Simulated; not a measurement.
# CH₃ClO₂Si: a spread of methods and bases, part 2 of 2

Gaussian basis; the settings change from run to run. Earlier steps stand in the parts before.

## Step 7: LC-wPBE/ANO-RCC-VTZP

This run has coordinates scaled by 1.05, a grid of angular degree 47, the search for lower states set to off.

The input, in.yaml:

```yaml
crystal:
  periodic: [false, false, false]
  atoms:
    - {symbol: O, position_ang: [0.017071, 1.210214, 1.560311]}
    - {symbol: Si, position_ang: [0.680996, 0.014400, 0.551562]}
    - {symbol: O, position_ang: [0.793361, 0.269807, -1.167456]}
    - {symbol: C, position_ang: [-0.296511, -0.754825, -0.874039]}
    - {symbol: Cl, position_ang: [-2.015850, -0.125546, -1.223762]}
    - {symbol: H, position_ang: [-0.833972, 1.653889, 1.246824]}
    - {symbol: H, position_ang: [1.902321, -0.587045, 1.273250]}
    - {symbol: H, position_ang: [-0.150710, -1.740745, -1.425385]}
basis:
  gaussian: {orbitals: ANO-RCC-VTZP, final_grid: {core_spheres: 20, valence_spheres: 16, degree: 47}}
hamiltonian: {xc: {name: LC-wPBE}}
scf: {lower_state_search: off}
output: {forces: true}
```

Launch:

```console
> dft run in.yaml --threads 2 --pin off --events-out ev --progress --plain --max-ram 4352MiB
```

The log of the run:

```text
Functional definition: LC-wPBE
  name "LC-wPBE"
  cite "Vydrov & Scuseria, J. Chem. Phys. 125, 234109 (2006) doi:10.1063/1.2409292"
  cite "Heyd & Scuseria, J. Chem. Phys. 120, 7274 (2004) doi:10.1063/1.1668634"
  cite "Ernzerhof & Perdew, J. Chem. Phys. 109, 3313 (1998) doi:10.1063/1.476928"
  cite "Perdew, Burke & Ernzerhof, Phys. Rev. Lett. 77, 3865 (1996) doi:10.1103/PhysRevLett.77.3865"
  parent pbe
  parameter omega = 0.4/bohr
  exchange = pbe_x_sr(omega) + exact_x_lr(omega)
  correlation = pbe_c
these checks for a lower state are left out or cut short: stability, starts, cluster_reference, orbital_swaps, neighbouring_geometries, increment
1478 factors; their error is unknown
472 factors; integrals over basis functions are off by at most 3.2e-5 eV
mean field evaluation 1: about -25626.5730 eV, gradient 6.4e1 eV
mean field evaluation 2: about -25622.5014 eV, gradient 8.3e1 eV
mean field evaluation 4: about -25633.4865 eV, gradient 4.3e0 eV
mean field evaluation 8: about -25633.5247 eV, gradient 1.2e-1 eV
mean field evaluation 16: about -25633.4805 eV, gradient 1.4e-4 eV
mean field -25633.48051312 eV, -942.0130338600 hartree, gradient 5.0e-6 eV, S^2 0.000000; 0 other end points of the search recorded, 0 dependent functions left out
the calculation of the forces begins
reference -25633.48051313 eV, -942.0130338604 hartree; 28, 28 occupied and 172, 172 virtual orbitals, 1478 factors
Total energy: -25633.48051313 eV, -942.0130338604 hartree
Relativity: scalar
Atom 0 at     0.017071     1.210214     1.560311 Å, force    -0.875206    -0.639160    -1.913945 eV/Å
Atom 1 at     0.680996     0.014400     0.551562 Å, force    -0.829950     0.670047    -1.337883 eV/Å
Atom 2 at     0.793361     0.269807    -1.167456 Å, force    -1.501021    -1.429463     2.117516 eV/Å
Atom 3 at    -0.296511    -0.754825    -0.874039 Å, force     0.774855     0.955266     0.063361 eV/Å
Atom 4 at    -2.015850    -0.125546    -1.223762 Å, force     1.888218    -0.603381     0.351721 eV/Å
Atom 5 at    -0.833972     1.653889     1.246824 Å, force     1.899814    -1.085544     0.537224 eV/Å
Atom 6 at     1.902321    -0.587045     1.273250 Å, force    -1.104959     0.537042    -0.619185 eV/Å
Atom 7 at    -0.150710    -1.740745    -1.425385 Å, force    -0.251752     1.595193     0.801191 eV/Å
Dipole moment:     0.130986    -0.208974     0.357484 e Å
Checks for a lower state left out: stability, starts, cluster_reference, orbital_swaps, neighbouring_geometries, increment
```

It took 16 s on 2 threads of Arm Neoverse V1, shared host; peak memory 0.57 GiB.

Largest force 2.963 eV/Å, dipole 2.09 D.

## Step 8: wB97M-V/cc-pVTZ-DK

Set apart from the defaults: charge +1, multiplicity 2, density fitting with cc-pVTZ-jkfit.

The input, in.yaml:

```yaml
crystal:
  periodic: [false, false, false]
  atoms:
    - {symbol: O, position_ang: [0.016258, 1.152585, 1.486011]}
    - {symbol: Si, position_ang: [0.648567, 0.013714, 0.525297]}
    - {symbol: O, position_ang: [0.755582, 0.256959, -1.111863]}
    - {symbol: C, position_ang: [-0.282392, -0.718881, -0.832418]}
    - {symbol: Cl, position_ang: [-1.919857, -0.119567, -1.165488]}
    - {symbol: H, position_ang: [-0.794259, 1.575133, 1.187452]}
    - {symbol: H, position_ang: [1.811734, -0.559090, 1.212619]}
    - {symbol: H, position_ang: [-0.143534, -1.657852, -1.357509]}
basis:
  gaussian: {orbitals: cc-pVTZ-DK, fitting: {mean_field: cc-pVTZ-jkfit}}
total_charge: 1
magnetization: {spin_polarized: true, initial_magnetization: 1}
hamiltonian: {xc: {name: wB97M-V}}
output: {forces: true}
```

Launched as before.

The log of the run:

```text
Functional definition: wB97M-V
  name "wB97M-V"
  cite "Mardirossian & Head-Gordon, J. Chem. Phys. 144, 214110 (2016) doi:10.1063/1.4952647"
  cite "Becke, J. Chem. Phys. 107, 8554 (1997) doi:10.1063/1.475007"
  cite "Vydrov & Van Voorhis, J. Chem. Phys. 133, 244103 (2010) doi:10.1063/1.3521275"
  # Of w^i u^j: cxij and so on, Table III.
  parameter omega = 0.3/bohr
  parameter cx = 0.15
  parameter cx01 = 1.007
  parameter cx10 = 0.259
  parameter css00 = 0.443
  parameter css04 = -1.437
  parameter css10 = -4.535
  parameter css20 = -3.390
  parameter css43 = 4.278
  parameter cos00 = 1.000
  parameter cos10 = 1.358
  parameter cos20 = 2.924
  parameter cos21 = -8.812
  parameter cos60 = -1.390
  parameter cos61 = 9.142
  parameter b = 6.0
  parameter c = 0.01
  gx(w, u) = 1 - cx + cx01*u + cx10*w
  gss(w, u) = css00 + css04*u^4 + css10*w + css20*w^2 + css43*w^4*u^3
  gos(w, u) = cos00 + cos10*w + (cos20 + cos21*u)*w^2 + (cos60 + cos61*u)*w^6
  exchange = spin_sum(e_x_unif_sr(omega)*gx(b97_w, b97_u_x)) + cx*exact_x_sr(omega) + exact_x_lr(omega)
  correlation = spin_sum(e_c_pw_mod_same_spin*gss(b97_w, b97_u_same))
      + integral(e_c_pw_mod_opposite_spin*gos(b97_w_opposite, b97_u_opposite)) + vv10(b, c)
569 factors; integrals over basis functions are off by at most 7.3e-1 eV
569 factors; integrals over basis functions are off by at most 7.4e-7 eV
mean field evaluation 1: about -25617.4166 eV, gradient 6.0e1 eV
mean field evaluation 2: about -25605.2915 eV, gradient 8.3e1 eV
mean field evaluation 4: about -25629.2815 eV, gradient 5.2e0 eV
mean field evaluation 8: about -25629.4037 eV, gradient 2.5e-1 eV
mean field evaluation 16: about -25629.4136 eV, gradient 7.5e-3 eV
mean field evaluation 32: about -25629.2699 eV, gradient 2.1e0 eV
mean field -25629.41356778 eV, -941.8635763756 hartree, gradient 6.3e-5 eV, S^2 0.753946; 2 other end points of the search recorded, 0 dependent functions left out
the calculation of the forces begins
reference -25629.41360899 eV, -941.8635778900 hartree; 28, 27 occupied and 172, 173 virtual orbitals, 569 factors
Total energy: -25629.41360899 eV, -941.8635778900 hartree
Relativity: scalar
Atom 0 at     0.016258     1.152585     1.486011 Å, force    -0.046316    -1.015281    -0.778546 eV/Å
Atom 1 at     0.648567     0.013714     0.525297 Å, force     2.785974     2.571750     3.762692 eV/Å
Atom 2 at     0.755582     0.256959    -1.111863 Å, force    -1.570257    -1.451852     0.810753 eV/Å
Atom 3 at    -0.282392    -0.718881    -0.832418 Å, force    -2.211613     0.903758    -5.108869 eV/Å
Atom 4 at    -1.919857    -0.119567    -1.165488 Å, force     1.466530    -0.631841     0.738727 eV/Å
Atom 5 at    -0.794259     1.575133     1.187452 Å, force    -0.179045     0.436156     0.173617 eV/Å
Atom 6 at     1.811734    -0.559090     1.212619 Å, force    -0.381258    -0.297121    -0.233417 eV/Å
Atom 7 at    -0.143534    -1.657852    -1.357509 Å, force     0.135985    -0.515569     0.635043 eV/Å
Dipole moment:     0.037580    -0.372547     0.106415 e Å
```

Wall time 34 s (2 threads of Arm Neoverse V1, shared host); peak memory 0.79 GiB.

Largest force 5.640 eV/Å, ⟨S²⟩ 0.754.

## Step 9: BHLYP/STO-3G

Set apart from the defaults: unrestricted orbitals, atoms shaken by 0.08 Å, the search for lower states set to light.

The input, in.yaml:

```yaml
crystal:
  periodic: [false, false, false]
  atoms:
    - {symbol: O, position_ang: [-0.010034, 1.271723, 1.481135]}
    - {symbol: Si, position_ang: [0.496902, -0.063287, 0.573017]}
    - {symbol: O, position_ang: [0.828869, 0.289095, -1.082579]}
    - {symbol: C, position_ang: [-0.232252, -0.645996, -0.843157]}
    - {symbol: Cl, position_ang: [-1.874648, -0.081314, -1.039218]}
    - {symbol: H, position_ang: [-0.638086, 1.629930, 1.234794]}
    - {symbol: H, position_ang: [1.764481, -0.630364, 1.238010]}
    - {symbol: H, position_ang: [-0.188937, -1.692653, -1.605540]}
basis:
  gaussian: {orbitals: STO-3G}
magnetization: {spin_polarized: true, initial_magnetization: 0}
hamiltonian: {xc: {name: BHLYP}}
scf: {lower_state_search: light}
output: {forces: true}
```

The command is unchanged.

The log of the run:

```text
Functional definition: BHLYP
  name "BHLYP"
  cite "Becke, J. Chem. Phys. 98, 1372 (1993) doi:10.1063/1.464304"
  cite "Becke, Phys. Rev. A 38, 3098 (1988) doi:10.1103/PhysRevA.38.3098"
  cite "Lee, Yang & Parr, Phys. Rev. B 37, 785 (1988) doi:10.1103/PhysRevB.37.785"
  parameter a = 0.5
  exchange = (1 - a)*b88_x + a*exact_x
  correlation = lyp_c
453 factors; integrals over basis functions are off by at most 3.1e-5 eV
mean field evaluation 1: about -25271.6820 eV, gradient 2.6e1 eV
mean field evaluation 2: about -25271.4429 eV, gradient 3.0e1 eV
mean field evaluation 4: about -25276.2301 eV, gradient 1.1e0 eV
mean field evaluation 8: about -25276.2875 eV, gradient 2.3e-2 eV
mean field -25276.28753533 eV, -928.8864340405 hartree, gradient 6.4e-5 eV, S^2 0.000000; 0 other end points of the search recorded, 0 dependent functions left out
the calculation of the forces begins
reference -25276.28765481 eV, -928.8864384311 hartree; 28, 28 occupied and 8, 8 virtual orbitals, 453 factors
Total energy: -25276.28765481 eV, -928.8864384311 hartree
Atom 0 at    -0.010034     1.271723     1.481135 Å, force    23.863666   -14.984250     8.422451 eV/Å
Atom 1 at     0.496902    -0.063287     0.573017 Å, force     5.177991     2.248711     4.907126 eV/Å
Atom 2 at     0.828869     0.289095    -1.082579 Å, force    -0.446882     0.399365     0.530594 eV/Å
Atom 3 at    -0.232252    -0.645996    -0.843157 Å, force     0.682394    -6.645077    -6.313925 eV/Å
Atom 4 at    -1.874648    -0.081314    -1.039218 Å, force    -3.662077     1.487946    -0.792888 eV/Å
Atom 5 at    -0.638086     1.629930     1.234794 Å, force   -23.562168    13.189088    -9.437519 eV/Å
Atom 6 at     1.764481    -0.630364     1.238010 Å, force    -2.311971     0.634033    -0.822824 eV/Å
Atom 7 at    -0.188937    -1.692653    -1.605540 Å, force     0.259047     3.670183     3.506985 eV/Å
Dipole moment:     0.128705    -0.233819     0.353313 e Å
```

Wall time 1.4 s (2 threads of Arm Neoverse V1, shared host).

Largest force 29.410 eV/Å, dipole 2.13 D, ⟨S²⟩ 0.000.

## Step 10: All runs side by side

```
               level  charge  multiplicity  geometry  functions  energy (eV)   time
    r2SCAN/def2-SVPD       0             1    scaled        141   -25566.286  5.5 s
     SPW92/def2-SVPD       0             1   relaxed        141   -25460.338    8 s
       B3LYP/cc-pVTZ       1             2    shaken        200   -25567.217   16 s
         PBE0/STO-3G       0             1   relaxed         36   -25270.358  0.9 s
     B2GP-PLYP/6-31G       0             1   relaxed         59   -25555.842  3.5 s
LC-wPBE/ANO-RCC-VTZP       0             1    scaled        200   -25633.481   16 s
  wB97M-V/cc-pVTZ-DK       1             2   relaxed        200   -25629.414   34 s
        BHLYP/STO-3G       0             1    shaken         36   -25276.288  1.4 s
```

## Step 11: Summary of results

This closing draws on all 2 parts.

| quantity | value |
| --- | --- |
| runs | 8 |
| quickest | PBE0/STO-3G, 0.9 s |
| slowest | wB97M-V/cc-pVTZ-DK, 34 s |
| spread of total energies, same state and geometry | 285.5 eV |
| dipole, same state and geometry | 1.53 to 2.40 D |

Run time spans a factor of 37, from PBE0/STO-3G to wB97M-V/cc-pVTZ-DK. The jobs differ in tasks and options as well as level. At the PBE0-D4/def2-TZVP geometry and in the same state, runs without warnings or point charges leave forces up to 4.33 eV/Å (B2GP-PLYP/6-31G), against 29.4 eV/Å where the atoms were moved. At that geometry and state the dipole changes by 57 % between the lowest and highest value.
